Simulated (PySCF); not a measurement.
# GaI: changing the method

Starting from one script, swap the method and compare what comes out for GaI.

Method: method and basis as typed in the scripts; program: PySCF 2.14.0.

6 further runs of the same task are left out: 1 for a known fault of the program, 5 that didn't finish.

## Step 1: The system as given

GaI: 2 atoms, charge 0, spin multiplicity 1.

Bond lengths: Ga1–I2 2.264 Å.

## Step 2: Base script

The input, input.py:

```python
from pyscf import gto, dft

mol = gto.M(
    atom='Ga 0 0 0; I 0 0 2.264',
    basis='sbkjc',
    ecp={'Ga': 'sbkjc', 'I': 'sbkjc'},
    charge=0,
    spin=0,
    verbose=4,
)
mf = dft.RKS(mol, xc='m06l')
mf.kernel()
mf.mulliken_pop()
mf.dip_moment()
print('orbital energies (hartree):', mf.mo_energy[..., max(0, mol.nelec[1]-3):mol.nelec[0]+3].round(4))
```

Started as:

```bash
OMP_NUM_THREADS=1 python input.py
```

The log of the run:

```text
PySCF version 2.14.0

[INPUT] verbose = 4
[INPUT] num. atoms = 2
[INPUT] num. electrons = 28
[INPUT] charge = 0
[INPUT] spin (= nelec alpha-beta = 2S) = 0
[INPUT] symmetry False subgroup None
[INPUT] Mole.unit = angstrom
[INPUT] Symbol           X                Y                Z      unit          X                Y                Z       unit  Magmom
[INPUT]  1 Ga     0.000000000000   0.000000000000   0.000000000000 AA    0.000000000000   0.000000000000   0.000000000000 Bohr   0.0
[INPUT]  2 I      0.000000000000   0.000000000000   2.264000000000 AA    0.000000000000   0.000000000000   4.278339946015 Bohr   0.0

nuclear repulsion = 34.3591210270495
number of shells = 15
number of NR pGTOs = 82
number of NR cGTOs = 39
basis = sbkjc
ecp = {'Ga': 'sbkjc', 'I': 'sbkjc'}

******** <class 'pyscf.dft.rks.RKS'> ********
method = RKS
initial guess = minao
damping factor = 0
level_shift factor = 0
DIIS = <class 'pyscf.scf.diis.CDIIS'>
diis_start_cycle = 1
diis_space = 8
diis_damp = 0
SCF conv_tol = 1e-09
SCF conv_tol_grad = None
SCF max_cycles = 50
direct_scf = True
direct_scf_tol = 1e-13
XC library pyscf.dft.libxc version 7.0.0
    S. Lehtola, C. Steigemann, M. J.T. Oliveira, and M. A.L. Marques.,  SoftwareX 7, 1–5 (2018)
XC functionals = m06l
    Y. Zhao and D. G. Truhlar.,  J. Chem. Phys. 125, 194101 (2006)
    Y. Zhao and D. G. Truhlar.,  J. Chem. Phys. 125, 194101 (2006)
    Y. Zhao and D. G. Truhlar.,  Theor. Chem. Acc. 120, 215 (2008)
radial grids:
    Treutler-Ahlrichs [JCP 102, 346 (1995); DOI:10.1063/1.469408] (M4) radial grids

becke partition: Becke, JCP 88, 2547 (1988); DOI:10.1063/1.454033
pruning grids: <function nwchem_prune>
grids dens level: 3
symmetrized grids: False
atomic radii adjust function: <function treutler_atomic_radii_adjust>
small_rho_cutoff = 0
Set gradient conv threshold to 3.16228e-05
Initial guess from minao.
tot grids = 42864
init E= -260.434697162172

WARN: HOMO 0.267974883363086 == LUMO 0.26797488336309

cycle= 1 E= -213.459866945198  delta_E=   47  |g|= 15.3  |ddm|= 30.7
  HOMO = -3.34252088077669  LUMO = -3.33804704130662  gap/eV = 0.12174
cycle= 2 E= -220.6107585185  delta_E= -7.15  |g|= 13.9  |ddm|= 32.9
  HOMO = -0.39972121325769  LUMO = -0.139868241139218  gap/eV = 7.07096
cycle= 3 E= -268.482962279847  delta_E= -47.9  |g|= 2.92  |ddm|= 14.4
  HOMO = -0.160724825632323  LUMO = -0.0709606299525021  gap/eV = 2.44261
cycle= 4 E= -262.572676759034  delta_E= 5.91  |g|=    4  |ddm|= 6.93
  HOMO = -0.249463298087757  LUMO = -0.138685056922831  gap/eV = 3.01443
cycle= 5 E= -269.05570227274  delta_E= -6.48  |g|= 2.31  |ddm|= 5.35
  HOMO = -0.280301563986492  LUMO = -0.123598125646771  gap/eV = 4.26412
cycle= 6 E= -269.598490604279  delta_E= -0.543  |g|= 1.63  |ddm|= 1.24
  HOMO = -0.249063552838549  LUMO = -0.109485944819881  gap/eV = 3.79810
cycle= 7 E= -269.778920699571  delta_E= -0.18  |g|= 0.462  |ddm|= 0.953
  HOMO = -0.191062291542175  LUMO = -0.0403779013961328  gap/eV = 4.10033
cycle= 8 E= -269.812965894592  delta_E= -0.034  |g|= 0.167  |ddm|= 0.827
  HOMO = -0.204957704574682  LUMO = -0.0638942299425331  gap/eV = 3.83853
cycle= 9 E= -269.823299198557  delta_E= -0.0103  |g|= 0.0121  |ddm|= 0.321
  HOMO = -0.207500340211242  LUMO = -0.0656098025200965  gap/eV = 3.86104
cycle= 10 E= -269.823360593941  delta_E= -6.14e-05  |g|= 0.0025  |ddm|= 0.0274
  HOMO = -0.207545471313446  LUMO = -0.0656795971823733  gap/eV = 3.86037
cycle= 11 E= -269.823364660718  delta_E= -4.07e-06  |g|= 0.000489  |ddm|= 0.0114
  HOMO = -0.207498913035038  LUMO = -0.0656477780550485  gap/eV = 3.85997
cycle= 12 E= -269.823364799333  delta_E= -1.39e-07  |g|= 6.04e-05  |ddm|= 0.00133
  HOMO = -0.207514082016488  LUMO = -0.0656579586962898  gap/eV = 3.86010
cycle= 13 E= -269.82336480087  delta_E= -1.54e-09  |g|= 3.91e-06  |ddm|= 0.00021
  HOMO = -0.207513296920978  LUMO = -0.0656573346801195  gap/eV = 3.86010
cycle= 14 E= -269.823364800878  delta_E= -7.9e-12  |g|= 7.88e-07  |ddm|= 2.1e-05
  HOMO = -0.207513406780568  LUMO = -0.0656574844836673  gap/eV = 3.86010
Extra cycle  E= -269.823364800877  delta_E= 5.68e-14  |g|= 7.93e-07  |ddm|= 4.39e-06
converged SCF energy = -269.823364800877
 ** Mulliken pop  **
pop of  0 Ga 3s           1.51958
pop of  0 Ga 4s           0.80894
pop of  0 Ga 5s           1.31024
pop of  0 Ga 6s           0.43805
pop of  0 Ga 3px          1.67026
pop of  0 Ga 3py          1.67026
pop of  0 Ga 3pz          1.68192
pop of  0 Ga 4px          0.03987
pop of  0 Ga 4py          0.03987
pop of  0 Ga 4pz          0.07224
pop of  0 Ga 5px          0.10769
pop of  0 Ga 5py          0.10769
pop of  0 Ga 5pz          0.43630
pop of  0 Ga 6px          0.33052
pop of  0 Ga 6py          0.33052
pop of  0 Ga 6pz          0.33737
pop of  0 Ga 3dxy         1.39551
pop of  0 Ga 3dyz         1.39507
pop of  0 Ga 3dz^2        1.39555
pop of  0 Ga 3dxz         1.39507
pop of  0 Ga 3dx2-y2      1.39550
pop of  0 Ga 4dxy         0.46431
pop of  0 Ga 4dyz         0.46056
pop of  0 Ga 4dz^2        0.45939
pop of  0 Ga 4dxz         0.46056
pop of  0 Ga 4dx2-y2      0.46431
pop of  0 Ga 5dxy         0.14018
pop of  0 Ga 5dyz         0.15611
pop of  0 Ga 5dz^2        0.16404
pop of  0 Ga 5dxz         0.15611
pop of  0 Ga 5dx2-y2      0.14018
pop of  1 I 5s            1.69686
pop of  1 I 6s            0.25475
pop of  1 I 5px           1.41175
pop of  1 I 5py           1.41175
pop of  1 I 5pz           1.29424
pop of  1 I 6px           0.42818
pop of  1 I 6py           0.42818
pop of  1 I 6pz           0.13055
 ** Mulliken atomic charges  **
charge of    0Ga =      0.05625
charge of    1I =     -0.05625
Dipole moment(X, Y, Z, Debye):  0.00000, -0.00000, -0.88894
orbital energies (hartree): [-0.2687 -0.2687 -0.2075 -0.0657 -0.0657  0.0456]
```

Wall time 5 s (1 thread of Arm Neoverse N1, shared host); peak memory 0.19 GiB.

Base result: E(SCF) = -269.823365 Eh, 14 cycles, μ = 0.89 D.

The bond length is a typed value, not an optimised one.

## Step 3: SCF alone

Run 1 changes step after the SCF: analyze → none.

input.py: that of step 2 with these lines changed.

```diff
@@ -12,3 +12,2 @@
 mf.kernel()
-mf.mulliken_pop()
 mf.dip_moment()
```

Started as:

```bash
OMP_NUM_THREADS=1 python input.py
```

The log of the run (excerpt; [...] marks lines left out):

```text
[lines on the frontier levels of each cycle are left out]
[... 52 set-up lines left out, the same as in an earlier log ...]
init E= -260.434697162172

cycle= 1 E= -213.459866945198  delta_E=   47  |g|= 15.3  |ddm|= 30.7
cycle= 2 E= -220.6107585185  delta_E= -7.15  |g|= 13.9  |ddm|= 32.9
cycle= 3 E= -268.482962279847  delta_E= -47.9  |g|= 2.92  |ddm|= 14.4
cycle= 4 E= -262.572676759034  delta_E= 5.91  |g|=    4  |ddm|= 6.93
cycle= 5 E= -269.05570227274  delta_E= -6.48  |g|= 2.31  |ddm|= 5.35
cycle= 6 E= -269.598490604279  delta_E= -0.543  |g|= 1.63  |ddm|= 1.24
cycle= 7 E= -269.778920699571  delta_E= -0.18  |g|= 0.462  |ddm|= 0.953
cycle= 8 E= -269.812965894592  delta_E= -0.034  |g|= 0.167  |ddm|= 0.827
cycle= 9 E= -269.823299198557  delta_E= -0.0103  |g|= 0.0121  |ddm|= 0.321
cycle= 10 E= -269.823360593941  delta_E= -6.14e-05  |g|= 0.0025  |ddm|= 0.0274
cycle= 11 E= -269.823364660718  delta_E= -4.07e-06  |g|= 0.000489  |ddm|= 0.0114
cycle= 12 E= -269.823364799333  delta_E= -1.39e-07  |g|= 6.04e-05  |ddm|= 0.00133
cycle= 13 E= -269.82336480087  delta_E= -1.54e-09  |g|= 3.91e-06  |ddm|= 0.00021
cycle= 14 E= -269.823364800878  delta_E= -7.9e-12  |g|= 7.88e-07  |ddm|= 2.1e-05
Extra cycle  E= -269.823364800877  delta_E= 5.68e-14  |g|= 7.93e-07  |ddm|= 4.39e-06
converged SCF energy = -269.823364800877
Dipole moment(X, Y, Z, Debye):  0.00000, -0.00000, -0.88894
orbital energies (hartree): [-0.2687 -0.2687 -0.2075 -0.0657 -0.0657  0.0456]
```

Run time: 4.9 s. Hardware: 1 thread of Arm Neoverse N1, shared host.

Outcome: E(SCF) = -269.823365 Eh (no change), 14 cycles, μ = 0.89 D.

## Step 4: Wb97

Run 2 changes functional: m06l → wb97.

input.py: that of step 2 with these lines changed.

```diff
@@ -10,3 +10,3 @@
 )
-mf = dft.RKS(mol, xc='m06l')
+mf = dft.RKS(mol, xc='wb97')
 mf.kernel()
```

Started as:

```bash
OMP_NUM_THREADS=1 python input.py
```

The log of the run:

```text
[... 36 set-up lines left out, the same as in an earlier log ...]
XC functionals = wb97
    J.-D. Chai and M. Head-Gordon.,  J. Chem. Phys. 128, 084106 (2008)
[... 12 set-up lines left out, the same as in an earlier log ...]
init E= -260.388419798855

WARN: HOMO 0.336834154098114 == LUMO 0.336834154098119

cycle= 1 E= -212.371859753274  delta_E=   48  |g|= 15.7  |ddm|= 31.8
  HOMO = -3.37298048984139  LUMO = -3.31769081989718  gap/eV = 1.50451
cycle= 2 E= -220.942288194034  delta_E= -8.57  |g|= 13.9  |ddm|=   34
  HOMO = -0.438357729841035  LUMO = -0.147525579560767  gap/eV = 7.91395
cycle= 3 E= -268.790936064176  delta_E= -47.8  |g|= 2.81  |ddm|= 13.9
  HOMO = -0.257095679731237  LUMO = -0.0711424123255281  gap/eV = 5.06005
cycle= 4 E= -265.58417081196  delta_E= 3.21  |g|= 3.33  |ddm|= 5.07
  HOMO = -0.348501658851138  LUMO = -0.102711032683044  gap/eV = 6.68830
cycle= 5 E= -269.564957878585  delta_E= -3.98  |g|= 1.77  |ddm|= 3.12
  HOMO = -0.432691406425185  LUMO = 0.0104150193319573  gap/eV = 12.05754
cycle= 6 E= -269.807535887912  delta_E= -0.243  |g|= 0.626  |ddm|= 0.944
  HOMO = -0.301172970812945  LUMO = 0.0351932333611543  gap/eV = 9.15299
cycle= 7 E= -269.871104723289  delta_E= -0.0636  |g|= 0.0354  |ddm|= 0.778
  HOMO = -0.325340562829656  LUMO = 0.0213327950197686  gap/eV = 9.43346
cycle= 8 E= -269.871740221877  delta_E= -0.000635  |g|= 0.00837  |ddm|= 0.0845
  HOMO = -0.326955410693996  LUMO = 0.0206353464404832  gap/eV = 9.45843
cycle= 9 E= -269.871769707222  delta_E= -2.95e-05  |g|= 0.00145  |ddm|= 0.0195
  HOMO = -0.326697792558845  LUMO = 0.0205568942211611  gap/eV = 9.44928
cycle= 10 E= -269.871770888658  delta_E= -1.18e-06  |g|= 0.000201  |ddm|= 0.00456
  HOMO = -0.326723924008213  LUMO = 0.020585054815756  gap/eV = 9.45076
cycle= 11 E= -269.871770916434  delta_E= -2.78e-08  |g|= 4.19e-05  |ddm|= 0.000955
  HOMO = -0.326716302557691  LUMO = 0.0205937790521161  gap/eV = 9.45079
cycle= 12 E= -269.871770917662  delta_E= -1.23e-09  |g|= 7.03e-06  |ddm|= 0.000246
  HOMO = -0.326717992610315  LUMO = 0.0205927629647758  gap/eV = 9.45081
cycle= 13 E= -269.871770917712  delta_E= -4.99e-11  |g|= 1.84e-06  |ddm|= 5.35e-05
  HOMO = -0.326717846577947  LUMO = 0.0205929122711232  gap/eV = 9.45081
Extra cycle  E= -269.871770917715  delta_E= -2.67e-12  |g|= 1.59e-06  |ddm|= 7e-06
converged SCF energy = -269.871770917715
 ** Mulliken pop  **
pop of  0 Ga 3s           1.51172
pop of  0 Ga 4s           0.77391
pop of  0 Ga 5s           1.30526
pop of  0 Ga 6s           0.44588
pop of  0 Ga 3px          1.65228
pop of  0 Ga 3py          1.65228
pop of  0 Ga 3pz          1.66596
pop of  0 Ga 4px          0.04079
pop of  0 Ga 4py          0.04079
pop of  0 Ga 4pz          0.09058
pop of  0 Ga 5px          0.08396
pop of  0 Ga 5py          0.08396
pop of  0 Ga 5pz          0.46372
pop of  0 Ga 6px          0.34666
pop of  0 Ga 6py          0.34666
pop of  0 Ga 6pz          0.35380
pop of  0 Ga 3dxy         1.40171
pop of  0 Ga 3dyz         1.40104
pop of  0 Ga 3dz^2        1.40167
pop of  0 Ga 3dxz         1.40104
pop of  0 Ga 3dx2-y2      1.40171
pop of  0 Ga 4dxy         0.45499
pop of  0 Ga 4dyz         0.45215
pop of  0 Ga 4dz^2        0.45058
pop of  0 Ga 4dxz         0.45215
pop of  0 Ga 4dx2-y2      0.45499
pop of  0 Ga 5dxy         0.14330
pop of  0 Ga 5dyz         0.15919
pop of  0 Ga 5dz^2        0.17216
pop of  0 Ga 5dxz         0.15919
pop of  0 Ga 5dx2-y2      0.14330
pop of  1 I 5s            1.67511
pop of  1 I 6s            0.23923
pop of  1 I 5px           1.41842
pop of  1 I 5py           1.41843
pop of  1 I 5pz           1.30105
pop of  1 I 6px           0.44550
pop of  1 I 6py           0.44550
pop of  1 I 6pz           0.14935
 ** Mulliken atomic charges  **
charge of    0Ga =      0.09260
charge of    1I =     -0.09260
Dipole moment(X, Y, Z, Debye):  0.00000, -0.00000, -1.26450
orbital energies (hartree): [-0.3934 -0.3934 -0.3267  0.0206  0.0206  0.1221]
```

Run time: 4.3 s. Hardware: 1 thread of Arm Neoverse N1, shared host.

Outcome: E(SCF) = -269.871771 Eh, 13 cycles, μ = 1.26 D.

[end of part 1 of 2]
